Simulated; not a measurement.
# C₄H₇F₃: single points with varied inputs, part 2 of 2

Gaussian basis; the settings change from run to run.

## (8) HSE06/def2-mTZVPP

Set apart from the defaults: multiplicity 3, D3(BJ) with three-body dispersion, relativity set to scalar, the search for lower states set to light.

File in.yaml:

```yaml
crystal:
  periodic: [false, false, false]
  atoms:
    - {symbol: F, position_ang: [-2.537195, 0.038481, -0.176573]}
    - {symbol: C, position_ang: [-1.623185, 1.030200, 0.149244]}
    - {symbol: C, position_ang: [-0.319413, 0.405029, 0.572886]}
    - {symbol: C, position_ang: [0.341654, -0.374424, -0.541762]}
    - {symbol: F, position_ang: [0.644159, 0.499425, -1.579466]}
    - {symbol: C, position_ang: [1.596461, -1.087284, -0.117842]}
    - {symbol: F, position_ang: [2.448792, -0.241593, 0.560913]}
    - {symbol: H, position_ang: [-2.054165, 1.624521, 0.959143]}
    - {symbol: H, position_ang: [-1.492098, 1.662667, -0.732267]}
    - {symbol: H, position_ang: [0.363812, 1.188956, 0.910758]}
    - {symbol: H, position_ang: [-0.495904, -0.263433, 1.421194]}
    - {symbol: H, position_ang: [-0.350237, -1.123013, -0.945971]}
    - {symbol: H, position_ang: [1.340348, -1.920313, 0.544870]}
    - {symbol: H, position_ang: [2.124070, -1.468519, -0.996126]}
basis:
  gaussian: {orbitals: def2-mTZVPP}
magnetization: {spin_polarized: true, initial_magnetization: 2}
hamiltonian: {xc: {name: HSE06}, dispersion: d3bjatm, pseudopotentials: {relativity: scalar}}
scf: {lower_state_search: light}
output: {forces: true}
```

Command:

```sh
dft run in.yaml --threads 4 --pin off --events-out ev --progress --plain --max-ram 11315MiB
```

What it wrote:

```text
Functional definition: HSE06
  name "HSE06"
  cite "Heyd, Scuseria & Ernzerhof, J. Chem. Phys. 118, 8207 (2003) doi:10.1063/1.1564060"
  cite "Krukau, Vydrov, Izmaylov & Scuseria, J. Chem. Phys. 125, 224106 (2006) doi:10.1063/1.2404663"
  cite "Heyd & Scuseria, J. Chem. Phys. 120, 7274 (2004) doi:10.1063/1.1668634"
  cite "Ernzerhof & Perdew, J. Chem. Phys. 109, 3313 (1998) doi:10.1063/1.476928"
  cite "Perdew, Burke & Ernzerhof, Phys. Rev. Lett. 77, 3865 (1996) doi:10.1103/PhysRevLett.77.3865"
  parent pbe
  parameter a = 0.25
  parameter omega = 0.11/bohr
  # The whole range is PBE's own exchange, as in plane waves. The composition of these papers is wPBEh.
  exchange = pbe_x - a*pbe_x_sr(omega) + a*exact_x_sr(omega)
  correlation = pbe_c
1631 factors; their error is unknown
114 factors; integrals over basis functions are off by at most 2.1e-7 eV
mean field evaluation 1: about -12395.9732 eV, gradient 3.9e1 eV
mean field evaluation 2: about -12386.9577 eV, gradient 5.5e1 eV
mean field evaluation 4: about -12401.4011 eV, gradient 1.7e1 eV
mean field evaluation 8: about -12403.1938 eV, gradient 1.8e0 eV
mean field evaluation 16: about -12403.2440 eV, gradient 2.3e-1 eV
mean field evaluation 32: about -12403.2446 eV, gradient 5.3e-5 eV
mean field evaluation 64: about -12402.7340 eV, gradient 2.1e0 eV
mean field -12403.24460328 eV, -455.8108319494 hartree, gradient 6.4e-6 eV, S^2 2.003495; 9 other end points of the search recorded, 0 dependent functions left out
the calculation of the forces begins
reference -12403.24464170 eV, -455.8108333614 hartree; 30, 28 occupied and 153, 155 virtual orbitals, 1631 factors
Total energy: -12403.40249968 eV, -455.8166345352 hartree
Relativity: scalar
Atom 0 at    -2.537195     0.038481    -0.176573 Å, force    -0.163067     0.045939     0.081096 eV/Å
Atom 1 at    -1.623185     1.030200     0.149244 Å, force    -0.257066    -0.011493    -0.596640 eV/Å
Atom 2 at    -0.319413     0.405029     0.572886 Å, force     0.803830    -0.678112     0.679862 eV/Å
Atom 3 at     0.341654    -0.374424    -0.541762 Å, force    -2.912506     0.573502     1.214636 eV/Å
Atom 4 at     0.644159     0.499425    -1.579466 Å, force     0.613653     1.125320    -1.882446 eV/Å
Atom 5 at     1.596461    -1.087284    -0.117842 Å, force     0.094041    -3.450257    -1.697907 eV/Å
Atom 6 at     2.448792    -0.241593     0.560913 Å, force     2.596849     2.150742     2.124816 eV/Å
Atom 7 at    -2.054165     1.624521     0.959143 Å, force     0.103390    -0.084232     0.205834 eV/Å
Atom 8 at    -1.492098     1.662667    -0.732267 Å, force     0.054796    -0.031917    -0.079386 eV/Å
Atom 9 at     0.363812     1.188956     0.910758 Å, force    -0.162561     0.080091     0.018545 eV/Å
Atom 10 at    -0.495904    -0.263433     1.421194 Å, force     0.011777    -0.050521     0.212070 eV/Å
Atom 11 at    -0.350237    -1.123013    -0.945971 Å, force    -0.093276    -0.179466    -1.105970 eV/Å
Atom 12 at     1.340348    -1.920313     0.544870 Å, force    -0.126643     0.332163     1.231818 eV/Å
Atom 13 at     2.124070    -1.468519    -0.996126 Å, force    -0.563217     0.178242    -0.406328 eV/Å
Dipole moment:    -0.089426    -0.023298     0.171143 e Å
```

Wall time 19 s (4 threads of Arm Neoverse V2, shared host); peak memory 0.81 GiB.

Largest force 3.985 eV/Å, dipole 0.93 D, ⟨S²⟩ 2.003.

## (9) PBE-QIDH/cc-pVTZ-DK

This run has atoms shaken by 0.08 Å, high accuracy, the search for lower states set to full.

File in.yaml:

```yaml
crystal:
  periodic: [false, false, false]
  atoms:
    - {symbol: F, position_ang: [-2.682893, 0.034811, -0.103935]}
    - {symbol: C, position_ang: [-1.628266, 0.891307, 0.330069]}
    - {symbol: C, position_ang: [-0.308143, 0.467701, 0.534149]}
    - {symbol: C, position_ang: [0.373188, -0.334752, -0.425951]}
    - {symbol: F, position_ang: [0.742012, 0.482866, -1.651673]}
    - {symbol: C, position_ang: [1.579122, -1.029590, -0.046440]}
    - {symbol: F, position_ang: [2.372670, -0.236818, 0.597952]}
    - {symbol: H, position_ang: [-2.007199, 1.532134, 1.010768]}
    - {symbol: H, position_ang: [-1.617081, 1.592375, -0.764199]}
    - {symbol: H, position_ang: [0.324712, 1.297197, 0.829741]}
    - {symbol: H, position_ang: [-0.418440, -0.240060, 1.343590]}
    - {symbol: H, position_ang: [-0.280511, -1.203365, -0.969948]}
    - {symbol: H, position_ang: [1.369840, -1.921539, 0.556611]}
    - {symbol: H, position_ang: [1.962272, -1.540452, -0.980350]}
basis:
  gaussian: {orbitals: cc-pVTZ-DK}
hamiltonian: {xc: {name: PBE-QIDH}}
accuracy: high
scf: {lower_state_search: full}
output: {forces: true}
```

The command is unchanged.

What it wrote:

```text
Functional definition: PBE-QIDH
  name "PBE-QIDH"
  cite "Brémond, Sancho-García, Pérez-Jiménez & Adamo, J. Chem. Phys. 141, 031101 (2014) doi:10.1063/1.4890314"
  cite "Perdew, Burke & Ernzerhof, Phys. Rev. Lett. 77, 3865 (1996) doi:10.1103/PhysRevLett.77.3865"
  parameter a = 3^(-1/3)
  parameter c = 1/3
  exchange = (1 - a)*pbe_x + a*exact_x
  correlation = (1 - c)*pbe_c + c*(mp2_os + mp2_ss)
5637 factors; integrals over basis functions are off by at most 2.4e-8 eV
mean field evaluation 1: about -12391.2293 eV, gradient 4.1e1 eV
mean field evaluation 2: about -12391.4551 eV, gradient 4.1e1 eV
mean field evaluation 4: about -12394.7042 eV, gradient 4.7e0 eV
mean field evaluation 8: about -12394.7477 eV, gradient 4.0e-1 eV
mean field evaluation 16: about -12394.7480 eV, gradient 3.2e-4 eV
mean field -12394.74799803 eV, -455.4985874657 hartree, gradient 6.1e-8 eV, S^2 0.000000; 0 other end points of the search recorded, 0 dependent functions left out
7 core orbitals not correlated: weight in the atoms' cores, before any rotation towards them, 1.000 or more for the frozen orbitals, at most 0.000 for the correlated occupied ones
reference -12394.74799918 eV, -455.4985875079 hartree; 22, 22 occupied and 279, 279 virtual orbitals, 5637 factors
second order -43.71762210 eV of doubles, -0.00000000 eV of singles
the calculation of the forces begins
Total energy: -12409.32053988 eV, -456.0341185010 hartree
Relativity: scalar
Atom 0 at    -2.682893     0.034811    -0.103935 Å, force     1.732762    -0.380267     1.515239 eV/Å
Atom 1 at    -1.628266     0.891307     0.330069 Å, force    -3.362226     3.045005    -9.188473 eV/Å
Atom 2 at    -0.308143     0.467701     0.534149 Å, force     1.253863    -1.719358     2.458749 eV/Å
Atom 3 at     0.373188    -0.334752    -0.425951 Å, force    -1.577957    -2.094346    -6.967921 eV/Å
Atom 4 at     0.742012     0.482866    -1.651673 Å, force    -0.653135    -1.023704     2.405865 eV/Å
Atom 5 at     1.579122    -1.029590    -0.046440 Å, force    -0.688850    -3.468264    -1.571879 eV/Å
Atom 6 at     2.372670    -0.236818     0.597952 Å, force     2.676073     1.670932     1.222078 eV/Å
Atom 7 at    -2.007199     1.532134     1.010768 Å, force    -1.181222     1.570859     2.575970 eV/Å
Atom 8 at    -1.617081     1.592375    -0.764199 Å, force     0.306113    -1.461283     3.354872 eV/Å
Atom 9 at     0.324712     1.297197     0.829741 Å, force    -0.177627     0.083866     0.240034 eV/Å
Atom 10 at    -0.418440    -0.240060     1.343590 Å, force     0.656628    -0.146653     1.060600 eV/Å
Atom 11 at    -0.280511    -1.203365    -0.969948 Å, force     1.057998     2.296929     1.694764 eV/Å
Atom 12 at     1.369840    -1.921539     0.556611 Å, force    -0.410547     0.350148     0.345049 eV/Å
Atom 13 at     1.962272    -1.540452    -0.980350 Å, force     0.368127     1.276138     0.855051 eV/Å
Dipole moment:     0.064270    -0.211558     0.438197 e Å
```

Wall time 1.8 min (4 threads of Arm Neoverse V2, shared host); peak memory 3.2 GiB.

Largest force 10.247 eV/Å, dipole 2.36 D.

## (10) PBE0/def2-TZVPD

This run has coordinates scaled by 0.92, D3(BJ) with three-body dispersion, high accuracy, the search for lower states set to light.

File in.yaml:

```yaml
crystal:
  periodic: [false, false, false]
  atoms:
    - {symbol: F, position_ang: [-2.334220, 0.035403, -0.162447]}
    - {symbol: C, position_ang: [-1.493330, 0.947784, 0.137304]}
    - {symbol: C, position_ang: [-0.293860, 0.372626, 0.527055]}
    - {symbol: C, position_ang: [0.314321, -0.344471, -0.498421]}
    - {symbol: F, position_ang: [0.592626, 0.459471, -1.453109]}
    - {symbol: C, position_ang: [1.468744, -1.000301, -0.108415]}
    - {symbol: F, position_ang: [2.252889, -0.222265, 0.516040]}
    - {symbol: H, position_ang: [-1.889832, 1.494559, 0.882412]}
    - {symbol: H, position_ang: [-1.372730, 1.529654, -0.673686]}
    - {symbol: H, position_ang: [0.334707, 1.093839, 0.837897]}
    - {symbol: H, position_ang: [-0.456232, -0.242358, 1.307499]}
    - {symbol: H, position_ang: [-0.322218, -1.033172, -0.870293]}
    - {symbol: H, position_ang: [1.233121, -1.766688, 0.501280]}
    - {symbol: H, position_ang: [1.954144, -1.351037, -0.916436]}
basis:
  gaussian: {orbitals: def2-TZVPD}
hamiltonian: {xc: {name: PBE0}, dispersion: d3bjatm}
accuracy: high
scf: {lower_state_search: light}
output: {forces: true}
```

The command is unchanged.

What it wrote:

```text
Functional definition: PBE0
  name "PBE0"
  cite "Adamo & Barone, J. Chem. Phys. 110, 6158 (1999) doi:10.1063/1.478522"
  cite "Perdew, Burke & Ernzerhof, Phys. Rev. Lett. 77, 3865 (1996) doi:10.1103/PhysRevLett.77.3865"
  parent pbe
  parameter a = 0.25
  parameter kappa = 0.804
  parameter beta = 0.06672455060314922
  exchange = (1 - a)*pbe_x(kappa = kappa, mu = beta*pi^2/3) + a*exact_x
  correlation = pbe_c(beta = beta)
5390 factors; integrals over basis functions are off by at most 4.1e-9 eV
mean field evaluation 1: about -12393.0158 eV, gradient 6.6e1 eV
mean field evaluation 2: about -12392.8909 eV, gradient 6.5e1 eV
mean field evaluation 4: about -12401.7574 eV, gradient 1.9e0 eV
mean field evaluation 8: about -12402.0686 eV, gradient 3.3e-1 eV
mean field evaluation 16: about -12402.0688 eV, gradient 1.6e-4 eV
mean field -12402.06878390 eV, -455.7676213841 hartree, gradient 5.7e-8 eV, S^2 0.000000; 0 other end points of the search recorded, 0 dependent functions left out
the calculation of the forces begins
reference -12402.06878810 eV, -455.7676215386 hartree; 29, 29 occupied and 302, 302 virtual orbitals, 5390 factors
Total energy: -12402.30374297 eV, -455.7762559706 hartree
Atom 0 at    -2.334220     0.035403    -0.162447 Å, force    -4.313442    -4.354320    -1.522027 eV/Å
Atom 1 at    -1.493330     0.947784     0.137304 Å, force     0.056610     1.488647     0.286549 eV/Å
Atom 2 at    -0.293860     0.372626     0.527055 Å, force     0.413402     0.143122     1.243172 eV/Å
Atom 3 at     0.314321    -0.344471    -0.498421 Å, force    -0.821794    -1.130258     0.089806 eV/Å
Atom 4 at     0.592626     0.459471    -1.453109 Å, force     1.356835     4.003073    -4.907930 eV/Å
Atom 5 at     1.468744    -1.000301    -0.108415 Å, force    -0.083991    -1.810604    -0.204240 eV/Å
Atom 6 at     2.252889    -0.222265     0.516040 Å, force     4.178546     3.856462     3.136649 eV/Å
Atom 7 at    -1.889832     1.494559     0.882412 Å, force    -1.416553     2.414555     2.849223 eV/Å
Atom 8 at    -1.372730     1.529654    -0.673686 Å, force     0.543318     2.559886    -3.023821 eV/Å
Atom 9 at     0.334707     1.093839     0.837897 Å, force     2.408561     2.664582     1.291266 eV/Å
Atom 10 at    -0.456232    -0.242358     1.307499 Å, force    -0.600209    -2.202934     3.070022 eV/Å
Atom 11 at    -0.322218    -1.033172    -0.870293 Å, force    -2.499790    -2.806095    -1.267386 eV/Å
Atom 12 at     1.233121    -1.766688     0.501280 Å, force    -0.953523    -3.190260     2.163336 eV/Å
Atom 13 at     1.954144    -1.351037    -0.916436 Å, force     1.732029    -1.635855    -3.204618 eV/Å
Dipole moment:    -0.032144    -0.134564     0.180062 e Å
```

It took 45 s on 4 threads of Arm Neoverse V2, shared host; peak memory 3.8 GiB.

Largest force 6.494 eV/Å, dipole 1.09 D.

## (11) The runs in one table

```
              level  charge  multiplicity  geometry  functions  energy (eV)     time
         B97/STO-3G       0             1    shaken         42   -12239.144    5.5 s
       BLYP/pcseg-2       0             1    shaken        308   -12415.181    3.5 s
  wPBEh/aug-cc-pVDZ       0             1    shaken        224   -12397.174      4 s
   B3LYP5/def2-TZVP       0             1   relaxed        259   -12412.243    4.9 s
 wB97X/x2c-TZVPPall       0             1   relaxed        315   -12424.139     16 s
        PBE/cc-pVTZ       0             1    scaled        308   -12400.549      9 s
  HSE06/def2-mTZVPP       0             3   relaxed        183   -12403.402     19 s
PBE-QIDH/cc-pVTZ-DK       0             1    shaken        308   -12409.321  1.8 min
    PBE0/def2-TZVPD       0             1    scaled        331   -12402.304     45 s
```

## (12) Outcome

What follows sums up all 2 parts.

| quantity | value |
| --- | --- |
| runs | 9 |
| quickest | BLYP/pcseg-2, 3.5 s |
| slowest | PBE-QIDH/cc-pVTZ-DK, 1.8 min |
| spread of total energies, same state and geometry | 11.9 eV |
| dipole, same state and geometry | 1.32 to 1.34 D |

PBE-QIDH/cc-pVTZ-DK took 31 times as long as BLYP/pcseg-2. The jobs differ in tasks and options as well as level. The totals spread over 12 eV; they can't be compared across methods or bases. At the PBE0-D4/def2-TZVP geometry and in the same state, the sound runs without point charges leave forces up to 0.47 eV/Å (B3LYP5/def2-TZVP), against 10.2 eV/Å where the atoms were moved.
